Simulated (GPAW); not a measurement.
Set up this calculation in GPAW 26.7.0, as an ASE script.

| Quantity | Value |
| --- | --- |
| Task | relaxation of cell and atoms |
| Functional | PBEsol |
| Potentials or basis | PAW data sets generated in the run's folder for this functional |
| Cutoff | 600 eV |
| Basis | pw |
| k mesh | 5 × 5 × 3 |
| Occupations | fermi-dirac, width 0.05 eV |
| Spin | no spin polarisation |
| Target pressure | 20 GPa |
| Maxiter | 150 |
| Optimizer | BFGS |
| Fmax | 0.02 eV/Å |
| Max steps | 60 |
| Target pressure | 20 GPa |
| Convergence | density=1e-05 forces=0.0001 |

The system is AlInSb2.

```
Sb In Al
1.0
     4.50617    0.00000    0.00000
     0.00000    4.50617    0.00000
     0.00000    0.00000    6.34882
Sb In Al
2 1 1
Direct
  0.50000 0.00000 0.76663
  0.00000 0.50000 0.23337
  0.50000 0.50000 0.50000
  0.00000 0.00000 0.00000
```

The cell comes from a database or a generator and needn't be the stable form of this composition.

The input as run:

run.py

```python
from ase import Atoms
from ase.filters import FrechetCellFilter
from ase.io import write
from ase.optimize import BFGS
from ase.units import GPa
from gpaw import GPAW, PW, setup_paths

setup_paths.insert(0, '.')

atoms = Atoms(['Sb', 'Sb', 'In', 'Al'],
              cell=[[4.50616554, 0.0, 0.0],
                    [0.0, 4.50616554, 0.0],
                    [0.0, 0.0, 6.34882299]],
              scaled_positions=[[0.5, 0.0, 0.76663463],
                                [0.0, 0.5, 0.23336537],
                                [0.5, 0.5, 0.5],
                                [0.0, 0.0, 0.0]],
              pbc=True)

calc = GPAW(mode=PW(600),
            xc='PBEsol',
            kpts={'size': (5, 5, 3), 'gamma': True},
            occupations={'name': 'fermi-dirac', 'width': 0.05},
            nbands=37,
            convergence={'density': 1e-05, 'forces': 0.0001},
            maxiter=150,
            txt='gpaw.txt')
atoms.calc = calc
opt = BFGS(FrechetCellFilter(atoms, scalar_pressure=20 * GPa), trajectory='relax.traj', logfile='-')
done = opt.run(fmax=0.02, steps=60)
calc.write('gs.gpw')
write('result.traj', atoms)
print('Converged:', done)
print('Cell:', atoms.cell.cellpar().round(4))
print('Volume:', round(atoms.get_volume(), 4))
print(atoms.get_scaled_positions().round(5))
```

Potentials or basis: PAW data sets generated in the run's folder for this functional, pw.

The run is started by

```sh
$ gpaw-setup -f PBEsol Al In Sb
$ OMP_NUM_THREADS=1 python run.py
```

It gave:

- Relaxed volume: 24.77 Å³/atom
- Relaxed cell: a = 4.244 Å, b = 4.244 Å, c = 5.502 Å, α = 90.00°, β = 90.00°, γ = 90.00°
- Space group after relaxing (to 0.05 Å): P-4m2 (No. 115)
- Energy change on relaxing (the enthalpy is what falls): +345.2 meV/atom
- Ionic steps: 12
- Pressure after relaxing: 20.0 GPa
- Largest force after relaxing: 0.016 eV/Å
- Band gap on the k mesh: 0.58 eV, indirect (least direct gap 0.67 eV)

Caveat: the real-space grid changes only in steps as the cell moves; the volume moved by over 15 % at a fixed basis, so the end points are rough; spin-orbit coupling is left out, which moves the levels of the heavy elements; an odd mesh through Γ misses points on the zone boundary, where band edges often lie.

It took 4.6 min on 1 thread of Arm Neoverse V2, on a shared host, peak memory 0.28 GiB.
